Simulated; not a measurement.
# MnIr: the cost of one run

Program: an electronic-structure code. Level of theory: DFT PBE, scalar-relativistic, plane waves, PAW, unless a step names another level. These are calculated values, not measurements.

1 further run of the same task is left out (set aside as unsound or not needed).

### Step 1. The starting structure

Symmetry: Pm-3m, No. 221, cubic system. The conventional cell has a = 3.038 Å, b = 3.038 Å, c = 3.038 Å, α = 90.00°, β = 90.00°, γ = 90.00°. Mn (site symmetry m-3m) is surrounded by 8 Ir at 2.63 Å. Ir (site symmetry m-3m) has 8 Mn at 2.63 Å as nearest neighbours.

Structure file:

```cif
data_structure
_symmetry_space_group_name_H-M 'Pm-3m'
_symmetry_Int_Tables_number 221
_cell_length_a 3.0377
_cell_length_b 3.0377
_cell_length_c 3.0377
_cell_angle_alpha 90.000
_cell_angle_beta 90.000
_cell_angle_gamma 90.000
_cell_volume 28.03
loop_
_atom_site_label
_atom_site_type_symbol
_atom_site_symmetry_multiplicity
_atom_site_Wyckoff_symbol
_atom_site_fract_x
_atom_site_fract_y
_atom_site_fract_z
_atom_site_occupancy
Mn1 Mn 1 a 0.00000 0.00000 0.00000 1
Ir1 Ir 1 b 0.50000 0.50000 0.50000 1
```

It is the end of an earlier relaxation with the same method, from a database cell with other species swapped in; it needn't be the stable form of this composition. At a tolerance of 0.05 Å it has space group Pm-3m (No. 221); it has 14.02 Å³/atom, an uncorrected energy of -0.10 eV/atom over the elements and, on its mesh, gap none (metal).

### Step 2. Strained cells: the elastic tensor

input.yaml reads:

```yaml
crystal:
  lattice:
    - [3.0380459256, 0.0, 0.0]
    - [0.0, 3.0380459256, 0.0]
    - [0.0, 0.0, 3.038168696]
  atoms:
    - { symbol: Mn, position: [0.0, 0.0, 0.0], spin: 3.71 }
    - { symbol: Ir, position: [0.5, 0.5, 0.5], spin: 0.53 }
basis:
  ecutwfc: 420
kpoints:
  mp_grid: { grid: [18, 18, 18] }
hamiltonian:
  xc: pbe
scf:
  occupations: { method: gaussian, width: 0.2 }
output:
  forces: true
  stress: true
  eigenvalues: true
  populations: true
magnetization:
  spin_polarized: true
elastic:
  mode: relaxed_ion
  amplitude: 0.005
```

Started as:

```console
$ dft run input.yaml --threads 1 --pin off --max-ram 2560MiB --backend cpu --events-out ev --progress --plain --runs-dir out
```

Q: Estimate wall time and peak memory on 1 thread of Intel Xeon at 2.70GHz, shared host.

About 28 min, with a peak of 1.9 GiB.
